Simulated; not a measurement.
# Pb: one candidate of a structure search

Where does this trial cell of Pb go when cell and atoms are let free?

Program: an electronic-structure code. Level of theory: DFT PBE, scalar-relativistic, plane waves, PAW. These are calculated values, not measurements.

1 further run of the same task is left out (it didn't finish). Runs told in other sessions of the task aren't counted.

**1. The system as given**

The structure is monoclinic, space group C2/m (No. 12). Conventional cell: a = 4.600 Å, b = 4.213 Å, c = 3.150 Å, α = 90.00°, β = 96.54°, γ = 90.00°. Around Pb (site symmetry 2/m) lie 6 Pb at 3.12 to 3.15 Å.

Cell or atoms stand a little off a more symmetric structure (R-3m at a tolerance of 0.3 Å), so results at this geometry aren't those of that ideal crystal.

As a file:

```xyz
1
Lattice="2.3000 -2.1063 0.0000 2.3000 2.1063 0.0000 -0.3590 0.0000 3.1296" Properties=species:S:1:pos:R:3 pbc="T T T"
Pb    2.1205    0.0000    1.5648
```

Recipe of the guess: one element on all sites of the Hg type (C2/m, No. 12). Lengths come from tabulated atomic sizes and are only a guess.

**2. Probe: one point on a coarse mesh**

Contents of input.yaml:

```yaml
crystal:
  lattice:
    - [2.2999808, -2.10630449, 0.0]
    - [2.2999808, 2.10630449, 0.0]
    - [-0.35903881, 0.0, 3.12961373]
  atoms:
    - { symbol: Pb, position: [0.5, 0.5, 0.5] }
basis:
  ecutwfc: 420
kpoints:
  mp_grid: { grid: [6, 6, 6] }
hamiltonian:
  xc: pbe
scf:
  occupations: { method: gaussian, width: 0.1 }
  lower_state_search: "off"
output:
  forces: true
  stress: true
  eigenvalues: true
```

Launch:

```
> dft run input.yaml --threads 1 --pin off --max-ram 2560MiB --backend cpu --events-out ev --progress --plain --runs-dir out
```

The log of the run:

```text
[... 29 lines left out ...]
SCF 1 converged in 6 iterations: F = -11906.138076 eV  dr2 = 1.40e-9
SCF converged after 6 iterations
Free energy (F): -11906.138076 eV
Harris-Foulkes:  -11906.138076 eV  (|F-HF|=1.04e-9)
Internal energy: -11906.133389 eV  (E = F + TS)
E sigma→0 (E₀):  -11906.135732 eV
Entropy (-TS):   -0.004686 eV (-4.686 meV/atom)
Fermi energy:    10.742951 eV
--- Per-component energies (eV) ---
  E_band       = -39.070944
  E_kinetic    = 290.674827
  E_local      = -1057.028158  (includes V_loc(G=0)·N_el)
  E_nonlocal   = 349.829545
  E_hartree    = 423.608399
  E_xc         = -220.797708
  E_vxc        = -132.658529  (∫ρ·V_xc dr)
  E_paw        = -10406.992557  (= ΣΔE_a)
  E_vpaw       = -337.106491  (= ΣTr[D̂ρ^β])
  E_aug_tail   = 0.000045  (compensation charges beyond the density's cutoff)
  E_ewald      = -1285.427784
  E_smearing   = -0.004686  (= −TS)
  E_closure    = 0.000000  (closes the sum)
  Σ components = -11906.138076   (vs F -11906.138076, Δ=0.00e0)
--- Forces (eV/Å), atoms counted from 1 ---
  atom   1  Pb     0.00000000     0.00000000     0.00000000
  max |Σ_I F_I| component: 6.31e-30 eV/Å
--- Stress (GPa, compression-positive) ---
        7.763248      -0.000000      -1.035858
       -0.000000       5.305706       0.000000
       -1.035858       0.000000       5.188112
  P = ⅓ Tr σ = 6.0857 GPa (60.857 kbar)
--- Band table (eV; the first three rows and the last of 68) ---
  k-point 0: bands = ["-6.6927", "-6.6663", "-5.9517", "-5.9465", "-5.9235", "-1.1502", "15.8581", "16.1056", "16.4352", "19.3649", "20.6121"]
  k-point 1: bands = ["-6.6832", "-6.5414", "-5.9989", "-5.9806", "-5.9302", "-0.7179", "12.4247", "16.5595", "16.8187", "20.2666", "21.0216"]
  k-point 2: bands = ["-6.6649", "-6.3121", "-6.0910", "-6.0552", "-5.9238", "0.5264", "8.3671", "17.6496", "17.8493", "21.2607", "21.6826"]
  k-point 67: bands = ["-6.4097", "-6.3808", "-6.3696", "-5.7010", "-5.6820", "7.1291", "9.8783", "11.5707", "11.6129", "16.5952", "17.4573"]
```

Run time: 3.4 s. Hardware: 1 thread of Intel Xeon at 2.50GHz (Skylake/Cascade Lake), shared host; peak memory 0.31 GiB.

Read-out: pressure 6.1 GPa, largest force 0.00 eV/Å, gap on this mesh none (metal). A cheap, loose relaxation comes first.

**3. Rough relaxation on the coarse mesh**

Changes to input.yaml since step 2:

```diff
@@ -20 +20,6 @@
   eigenvalues: true
+relax:
+  adjacent_minimum: "off"
+  f_tol: 0.04
+  max_steps: 70
+  cell: { stress_tol: 0.4 }
```

Launch:

```
> dft run input.yaml --threads 1 --pin off --max-ram 2560MiB --backend cpu --events-out ev --progress --plain --runs-dir out
```

The log of the run:

```text
Warning: RAYON_NUM_THREADS=1 ignored (pool sized by the plan → 1); use --threads N
Engine: dft, x86_64-unknown-linux-gnu
Pseudopotentials: kind: paw
Pseudopotential: Pb, paw, valence charge 14, recommended cutoff 420 eV (normal), Pb.paw
Functional definition: PBE
  parameter kappa = 0.804
  parameter beta = 0.06672455060314922
  exchange = pbe_x(kappa = kappa, mu = beta*pi^2/3)
  correlation = pbe_c(beta = beta)
Crystal: 1 atoms, lattice volume = 30.323 Å³
Basis set: ecut = 420 eV, 579 PW (Γ), exchange–correlation on 48×48×48 points (8 copies of the dense FFT grid, shifted against one another)
Bands: 11, of which v1, the nominal top of the filled ones, is band 7 counted from 1 (6 counted from 0)
Symmetry: 4 space group operations
Space group: C2/m (ITA 12), of the structure as read, at distance tolerance 3.1e-5 Å
k-points: 68 of 216
Non-local potential: Pb, projectors of the file, l = 0: 2, l = 1: 2, l = 2: 2, l = 3: 2
PAW form: soft (Blöchl's): semilocal exchange-correlation on the pseudo side does not see the compensation charge
PAW one-centre angular grid: Pb, 590 points (default); XC on 64 Gauss nodes
Initial density: superposition of atomic densities (neutral atoms: chi_scale 0, normalization atom), corrected by the library's trained network
Initial wavefunctions: pseudopotential atomic-orbital guess
Functional: x = pbe(κ = 0.804, μ = 0.2195149727645171), c = pbe(β = 0.06672455060314922)
SCF iter   1: F=—  HF=-11906.138526 eV  |F-HF|=—  |Δ(HF+E_count)|=         —  Δρ=1.35e-3  dr2=5.28e-4  ethr=1.77e-3  ⟨swp⟩=5.8  Hψ=4946  notcnv=0
preconditioner: auto → none  [metal: Δε(μ)=0.051 eV  Ē_g=20.275 eV  σ=0.100 eV  W_gap=0.27  n_scr=6 (ndim 8)  ℏωp=25.2 eV  f_vac=0.000  D(μ)=0.94/eV (n_scr^D=6)  sad-step TF]
SCF iter   2: F=—  HF=-11906.138046 eV  |F-HF|=—  |Δ(HF+E_count)|=   4.80e-4  Δρ=7.87e-4  dr2=2.18e-4  ethr=3.77e-6  ⟨swp⟩=2.0  Hψ=1706  notcnv=0
SCF iter   3: F=—  HF=-11906.138085 eV  |F-HF|=—  |Δ(HF+E_count)|=   3.89e-5  Δρ=3.78e-4  dr2=3.78e-5  ethr=1.56e-6  ⟨swp⟩=3.0  Hψ=1266  notcnv=0
SCF iter   4: F=—  HF=-11906.138076 eV  |F-HF|=—  |Δ(HF+E_count)|=   8.86e-6  Δρ=1.09e-4  dr2=2.78e-6  ethr=2.70e-7  ⟨swp⟩=2.6  Hψ=1220  notcnv=0
iter 5 did not close the SCF: its close was put off for the readings that it lacked (scf_convergence_deferred on its scf_iter line)
SCF iter   5: F=-11906.138076 eV  HF=-11906.138076 eV  |F-HF|=1.50e-8  |Δ(HF+E_count)|=   6.87e-7  Δρ=1.73e-5  dr2=4.81e-8  ethr=1.99e-8  ⟨swp⟩=2.0  Hψ=1086  notcnv=0
SCF iter   6: F=-11906.138076 eV  HF=-11906.138076 eV  |F-HF|=1.04e-9  |Δ(HF+E_count)|=   3.46e-8  Δρ=2.28e-6  dr2=1.40e-9  ethr=3.44e-10  ⟨swp⟩=3.8  Hψ=3706  notcnv=0
SCF 1 converged in 6 iterations: F = -11906.138076 eV  dr2 = 1.40e-9
relax step   1: F+E_penalty+E_count = -11906.13807553 eV  Δ(F+E_penalty+E_count) = +0.000e0 eV  max|allowed force component| = 0.000e0 eV/Å  Δτ_max = 0.0000 Å  P = +6.086 GPa  Ω = 30.323 Å³  (6 SCF iters, dr2 threshold 1.00e-7 eV, accepted)
Crystal: 1 atoms, lattice volume = 33.622 Å³
Basis set: ecut = 420 eV, 673 PW (Γ), exchange–correlation on 48×48×48 points (8 copies of the dense FFT grid, shifted against one another)
Initial density: handed on by an earlier stage of this run
Initial wavefunctions: those handed on with the density
iter 1 solved again at ethr=7.27e-6 eV; its pass at ethr=3.10e-3 eV (dr2=1.02e-3 eV) is discarded
SCF iter   1: F=—  HF=-11906.212736 eV  |F-HF|=—  |Δ(HF+E_count)|=         —  Δρ=2.09e-3  dr2=1.12e-3  ethr=7.27e-6  ⟨swp⟩=2.0  Hψ=7297  notcnv=0
preconditioner: auto → none  [insulator: Δε(μ)=0.141 eV  Ē_g=19.799 eV  σ=0.100 eV  W_gap=0.60  n_scr=6 (ndim 8)  ℏωp=24.0 eV  f_vac=0.000  D(μ)=0.58/eV (n_scr^D=0)  ε∞_Penn≈2.5]
SCF iter   2: F=—  HF=-11906.212905 eV  |F-HF|=—  |Δ(HF+E_count)|=   1.69e-4  Δρ=1.17e-3  dr2=2.65e-4  ethr=7.27e-6  ⟨swp⟩=2.5  Hψ=1226  notcnv=0
SCF iter   3: F=—  HF=-11906.213062 eV  |F-HF|=—  |Δ(HF+E_count)|=   1.57e-4  Δρ=2.11e-4  dr2=1.47e-5  ethr=1.89e-6  ⟨swp⟩=1.6  Hψ=808  notcnv=0
SCF iter   4: F=—  HF=-11906.213072 eV  |F-HF|=—  |Δ(HF+E_count)|=   9.87e-6  Δρ=1.72e-5  dr2=7.88e-8  ethr=7.14e-10  ⟨swp⟩=5.8  Hψ=4818  notcnv=0
SCF iter   5: F=-11906.213072 eV  HF=-11906.213072 eV  |F-HF|=1.44e-9  |Δ(HF+E_count)|=   5.15e-8  Δρ=2.13e-6  dr2=1.31e-9  ethr=5.63e-10  ⟨swp⟩=2.7  Hψ=2534  notcnv=0
SCF 2 converged in 5 iterations: F = -11906.213072 eV  dr2 = 1.31e-9
relax step   2: F+E_penalty+E_count = -11906.21307170 eV  Δ(F+E_penalty+E_count) = -7.500e-2 eV  max|allowed force component| = 0.000e0 eV/Å  Δτ_max = 0.0000 Å  P = +0.917 GPa  Ω = 33.622 Å³  energy of the carried Pulay correction = -4.072e-4 eV  (5 SCF iters, dr2 threshold 1.00e-7 eV, accepted)
Crystal: 1 atoms, lattice volume = 34.481 Å³
iter 1 solved again at ethr=2.93e-6 eV; its pass at ethr=3.10e-3 eV (dr2=4.10e-4 eV) is discarded
SCF iter   1: F=—  HF=-11906.232085 eV  |F-HF|=—  |Δ(HF+E_count)|=         —  Δρ=1.12e-3  dr2=3.44e-4  ethr=2.93e-6  ⟨swp⟩=2.1  Hψ=7345  notcnv=0
preconditioner: auto → none  [metal: Δε(μ)=0.064 eV  Ē_g=19.665 eV  σ=0.100 eV  W_gap=0.34  n_scr=6 (ndim 8)  ℏωp=23.7 eV  f_vac=0.000  D(μ)=1.10/eV (n_scr^D=6)]
SCF iter   2: F=—  HF=-11906.232083 eV  |F-HF|=—  |Δ(HF+E_count)|=   1.80e-6  Δρ=5.93e-4  dr2=7.19e-5  ethr=2.46e-6  ⟨swp⟩=2.2  Hψ=1232  notcnv=0
SCF iter   3: F=—  HF=-11906.232117 eV  |F-HF|=—  |Δ(HF+E_count)|=   3.39e-5  Δρ=9.66e-5  dr2=2.94e-6  ethr=5.14e-7  ⟨swp⟩=1.8  Hψ=879  notcnv=0
SCF iter   4: F=-11906.232117 eV  HF=-11906.232117 eV  |F-HF|=2.49e-8  |Δ(HF+E_count)|=   2.30e-7  Δρ=1.60e-5  dr2=6.77e-8  ethr=7.14e-10  ⟨swp⟩=4.6  Hψ=4713  notcnv=0
SCF 3 converged in 4 iterations: F = -11906.232117 eV  dr2 = 6.77e-8
relax step   3: F+E_penalty+E_count = -11906.23211689 eV  Δ(F+E_penalty+E_count) = -1.905e-2 eV  max|allowed force component| = 0.000e0 eV/Å  Δτ_max = 0.0000 Å  P = -0.086 GPa  Ω = 34.481 Å³  energy of the carried Pulay correction = -4.999e-4 eV  (4 SCF iters, dr2 threshold 1.00e-7 eV, accepted)
[... from here on, the SCF cycles and remarks between the steps are left out ...]
relax step   4: F+E_penalty+E_count = -11906.25375495 eV  Δ(F+E_penalty+E_count) = -2.164e-2 eV  max|allowed force component| = 0.000e0 eV/Å  Δτ_max = 0.0000 Å  P = -0.165 GPa  Ω = 34.298 Å³  energy of the carried Pulay correction = -4.758e-4 eV  (4 SCF iters, dr2 threshold 1.00e-7 eV, accepted)
relax step   5: F+E_penalty+E_count = -11906.26974900 eV  Δ(F+E_penalty+E_count) = -1.599e-2 eV  max|allowed force component| = 0.000e0 eV/Å  Δτ_max = 0.0000 Å  P = -0.020 GPa  Ω = 33.743 Å³  energy of the carried Pulay correction = -4.097e-4 eV  (4 SCF iters, dr2 threshold 1.00e-7 eV, accepted)
relax step   6: F+E_penalty+E_count = -11906.29150981 eV  Δ(F+E_penalty+E_count) = -2.176e-2 eV  max|allowed force component| = 0.000e0 eV/Å  Δτ_max = 0.0000 Å  P = -0.308 GPa  Ω = 33.150 Å³  energy of the carried Pulay correction = -3.376e-4 eV  (4 SCF iters, dr2 threshold 1.00e-7 eV, accepted)
relax step   7: F+E_penalty+E_count = -11906.30549791 eV  Δ(F+E_penalty+E_count) = -1.399e-2 eV  max|allowed force component| = 0.000e0 eV/Å  Δτ_max = 0.0000 Å  P = -0.903 GPa  Ω = 32.243 Å³  energy of the carried Pulay correction = -2.252e-4 eV  (4 SCF iters, dr2 threshold 1.00e-7 eV, accepted)
relax step   8: F+E_penalty+E_count = -11906.30750370 eV  Δ(F+E_penalty+E_count) = -2.006e-3 eV  max|allowed force component| = 0.000e0 eV/Å  Δτ_max = 0.0000 Å  P = +0.083 GPa  Ω = 31.856 Å³  energy of the carried Pulay correction = -1.786e-4 eV  (3 SCF iters, dr2 threshold 1.00e-7 eV, accepted)
relax step   9: F+E_penalty+E_count = -11906.33563922 eV  Δ(F+E_penalty+E_count) = -2.814e-2 eV  max|allowed force component| = 0.000e0 eV/Å  Δτ_max = 0.0000 Å  P = +1.419 GPa  Ω = 31.856 Å³  stress off target by 3.99e0 GPa  SCF on the basis re-selected at this cell (its energy is not comparable with the rows above)  (6 SCF iters)
relax step  10: F+E_penalty+E_count = -11906.35099063 eV  Δ(F+E_penalty+E_count) = -1.535e-2 eV  max|allowed force component| = 0.000e0 eV/Å  Δτ_max = 0.0000 Å  P = +1.137 GPa  Ω = 31.853 Å³  energy of the carried Pulay correction = +4.400e-6 eV  (4 SCF iters, dr2 threshold 1.00e-7 eV, accepted)
relax step  11: F+E_penalty+E_count = -11906.35768269 eV  Δ(F+E_penalty+E_count) = -6.692e-3 eV  max|allowed force component| = 0.000e0 eV/Å  Δτ_max = 0.0000 Å  P = -0.551 GPa  Ω = 33.258 Å³  energy of the carried Pulay correction = -1.792e-4 eV  (4 SCF iters, dr2 threshold 1.00e-7 eV, accepted)
relax step  12: F+E_penalty+E_count = -11906.36149439 eV  Δ(F+E_penalty+E_count) = -3.812e-3 eV  max|allowed force component| = 0.000e0 eV/Å  Δτ_max = 0.0000 Å  P = -0.422 GPa  Ω = 33.002 Å³  energy of the carried Pulay correction = -1.411e-4 eV  (4 SCF iters, dr2 threshold 1.00e-7 eV, accepted)
relax step  13: F+E_penalty+E_count = -11906.36282878 eV  Δ(F+E_penalty+E_count) = -1.334e-3 eV  max|allowed force component| = 0.000e0 eV/Å  Δτ_max = 0.0000 Å  P = -0.029 GPa  Ω = 32.683 Å³  energy of the carried Pulay correction = -1.012e-4 eV  (4 SCF iters, dr2 threshold 1.00e-7 eV, accepted)
iter 1 solved again at ethr=4.31e-8 eV; its pass at ethr=3.10e-3 eV (dr2=6.04e-6 eV) is discarded
SCF iter   1: F=—  HF=-11906.362936 eV  |F-HF|=—  |Δ(HF+E_count)|=         —  Δρ=6.85e-5  dr2=1.97e-7  ethr=4.31e-8  ⟨swp⟩=3.1  Hψ=7088  notcnv=0
preconditioner: auto → none  [metal: Δε(μ)=0.079 eV  Ē_g=19.660 eV  σ=0.100 eV  W_gap=0.38  n_scr=8 (ndim 8)  ℏωp=24.3 eV  f_vac=0.000  D(μ)=0.49/eV (n_scr^D=0)]
SCF iter   2: F=—  HF=-11906.362935 eV  |F-HF|=—  |Δ(HF+E_count)|=   7.17e-7  Δρ=3.40e-5  dr2=4.67e-8  ethr=1.41e-9  ⟨swp⟩=2.3  Hψ=1216  notcnv=0
SCF iter   3: F=—  HF=-11906.362935 eV  |F-HF|=—  |Δ(HF+E_count)|=   5.71e-7  Δρ=2.58e-6  dr2=9.58e-10  ethr=3.34e-10  ⟨swp⟩=2.8  Hψ=1192  notcnv=0
SCF iter   4: F=-11906.362935 eV  HF=-11906.362935 eV  |F-HF|=5.82e-11  |Δ(HF+E_count)|=   1.79e-9  Δρ=4.74e-7  dr2=1.74e-11  ethr=4.57e-12  ⟨swp⟩=5.7  Hψ=3486  notcnv=0
SCF 14 converged in 4 iterations: F = -11906.362935 eV  dr2 = 1.74e-11
relax step  14: F+E_penalty+E_count = -11906.36293548 eV  Δ(F+E_penalty+E_count) = -1.067e-4 eV  max|allowed force component| = 0.000e0 eV/Å  Δτ_max = 0.0000 Å  P = -0.030 GPa  Ω = 32.683 Å³  stress off target by 1.52e-1 GPa  SCF on the basis re-selected at this cell (its energy is not comparable with the rows above)  (4 SCF iters)
basis re-selected at this cell: Δ(F+E_penalty+E_count) = -1.067e-4 eV, ΔP = -0.002 GPa vs the last step (what re-selecting the basis moved, of the pressure what is left beyond the Pulay correction that the steps carried, after the strain that the cell walked since its last selection, with what the two solves' SCF thresholds leave and, on support functions, any second-order correction that the steps lacked; it is no measure of the basis error at this ecutwfc). This SCF's stress stands 1.52e-1 GPa from its target on what of the cell is left free (relax.cell.stress_tol is 4.00e-1 GPa) and its largest allowed force component is 0.00e0 eV/Å (relax.f_tol is 4.00e-2 eV/Å): within both
SCF converged after 4 iterations
Free energy (F): -11906.362935 eV
Harris-Foulkes:  -11906.362935 eV  (|F-HF|=5.82e-11)
Internal energy: -11906.360505 eV  (E = F + TS)
E sigma→0 (E₀):  -11906.361720 eV
Entropy (-TS):   -0.002431 eV (-2.431 meV/atom)
Fermi energy:    9.887166 eV
--- Per-component energies (eV) ---
  E_band       = -51.021473
  E_kinetic    = 288.284974
  E_local      = -1069.699844  (includes V_loc(G=0)·N_el)
  E_nonlocal   = 349.505353
  E_hartree    = 423.741357
  E_xc         = -220.494609
  E_vxc        = -132.096845  (∫ρ·V_xc dr)
  E_paw        = -10405.410659  (= ΣΔE_a)
  E_vpaw       = -334.497843  (= ΣTr[D̂ρ^β])
  E_aug_tail   = 0.000046  (compensation charges beyond the density's cutoff)
  E_ewald      = -1272.287123
  E_smearing   = -0.002431  (= −TS)
  E_closure    = 0.000000  (closes the sum)
  Σ components = -11906.362935   (vs F -11906.362935, Δ=0.00e0)
--- Forces (eV/Å), atoms counted from 1 ---
  atom   1  Pb     0.00000000     0.00000000     0.00000000
  max |Σ_I F_I| component: 0.00e0 eV/Å
--- Stress (GPa, compression-positive) ---
       -0.121607      -0.000000      -0.056263
       -0.000000       0.077473       0.000000
       -0.056263       0.000000      -0.046360
  P = ⅓ Tr σ = -0.0302 GPa (-0.302 kbar)
--- Band table (eV; the first three rows and the last of 68) ---
  k-point 0: bands = ["-7.2169", "-7.1950", "-7.0708", "-7.0195", "-7.0032", "-1.4051", "15.8937", "15.9899", "17.2693", "19.5553", "20.8283"]
  k-point 1: bands = ["-7.2097", "-7.1741", "-7.0491", "-7.0153", "-7.0046", "-0.9388", "12.4753", "15.6084", "16.5107", "20.0445", "21.3266"]
  k-point 2: bands = ["-7.2145", "-7.1693", "-7.0413", "-6.9865", "-6.9394", "0.3833", "8.1850", "15.1546", "15.8869", "19.1741", "20.6186"]
  k-point 67: bands = ["-7.1606", "-7.1476", "-7.1282", "-6.8802", "-6.8768", "2.8635", "6.3843", "13.5774", "13.9610", "17.2582", "18.3697"]
--- Relaxed structure (12 steps of the walk, 12 accepted, 2 SCFs on fresh bases) ---
  F+E_penalty+E_count = -11906.36293548 eV   max|allowed force component| = 0.000e0 eV/Å   (the final SCF, on the basis selected at the relaxed cell)
  cell:  # Å, volume = 32.6834 Å³
    - [2.8262983143884153, -1.899092112026271, -0.5259130889887765]
    - [2.8262983143884153, 1.8990921120262705, -0.5259130889887765]
    - [-1.1568164428107441, 2.8925167907990753e-17, 3.259881105412059]
  atoms:
    - { symbol: Pb, position: [0.49999999999999994, 0.5000000000000001, 0.5] }
```

It took 50 s on 1 thread of Intel Xeon at 2.50GHz (Skylake/Cascade Lake), shared host; peak memory 0.33 GiB.

Relaxation path:

| step | energy from step 1 (eV/cell) | largest force component (eV/Å) | pressure (GPa) | volume (Å³) |
| --- | --- | --- | --- | --- |
| 1 | 0.0000 | 0.0000 | 6.09 | 30.32 |
| 2 | -0.0750 | 0.0000 | 0.92 | 33.62 |
| 3 | -0.0940 | 0.0000 | -0.09 | 34.48 |
| 4 | -0.1157 | 0.0000 | -0.17 | 34.30 |
| 5 | -0.1317 | 0.0000 | -0.02 | 33.74 |
| 6 | -0.1534 | 0.0000 | -0.31 | 33.15 |
| 7 | -0.1674 | 0.0000 | -0.90 | 32.24 |
| 8 | -0.1694 | 0.0000 | 0.08 | 31.86 |
| 9 | -0.1976 | 0.0000 | 1.42 | 31.86 |
| 10 | -0.2129 | 0.0000 | 1.14 | 31.85 |
| 11 | -0.2196 | 0.0000 | -0.55 | 33.26 |
| 12 | -0.2234 | 0.0000 | -0.42 | 33.00 |
| 13 | -0.2248 | 0.0000 | -0.03 | 32.68 |
| 14 | -0.2249 | 0.0000 | -0.03 | 32.68 |

Step 1 is the start. Steps 9, 14 each repeat the geometry before them on a plane-wave basis chosen anew, so the energy can jump there without any move.

Lengths and angles in the start's conventional setting:

|  | before | after | change |
| --- | --- | --- | --- |
| a (Å) | 4.600 | 5.750 | +25.0 % |
| b (Å) | 4.213 | 3.798 | -9.8 % |
| c (Å) | 3.150 | 3.459 | +9.8 % |
| β (°) | 96.54 | 120.08 | +24.4 % |
| volume (Å³/atom) | 30.32 | 32.68 | +7.8 % |
| shortest distance (Å) | 3.119 | 3.445 | +10.5 % |
| space group (0.01 Å) | C2/m | C2/m | same |

Forces and stress were held to the start's 4 operations: a distortion of lower symmetry was not tested.

(Continued in part 2 of 2.)
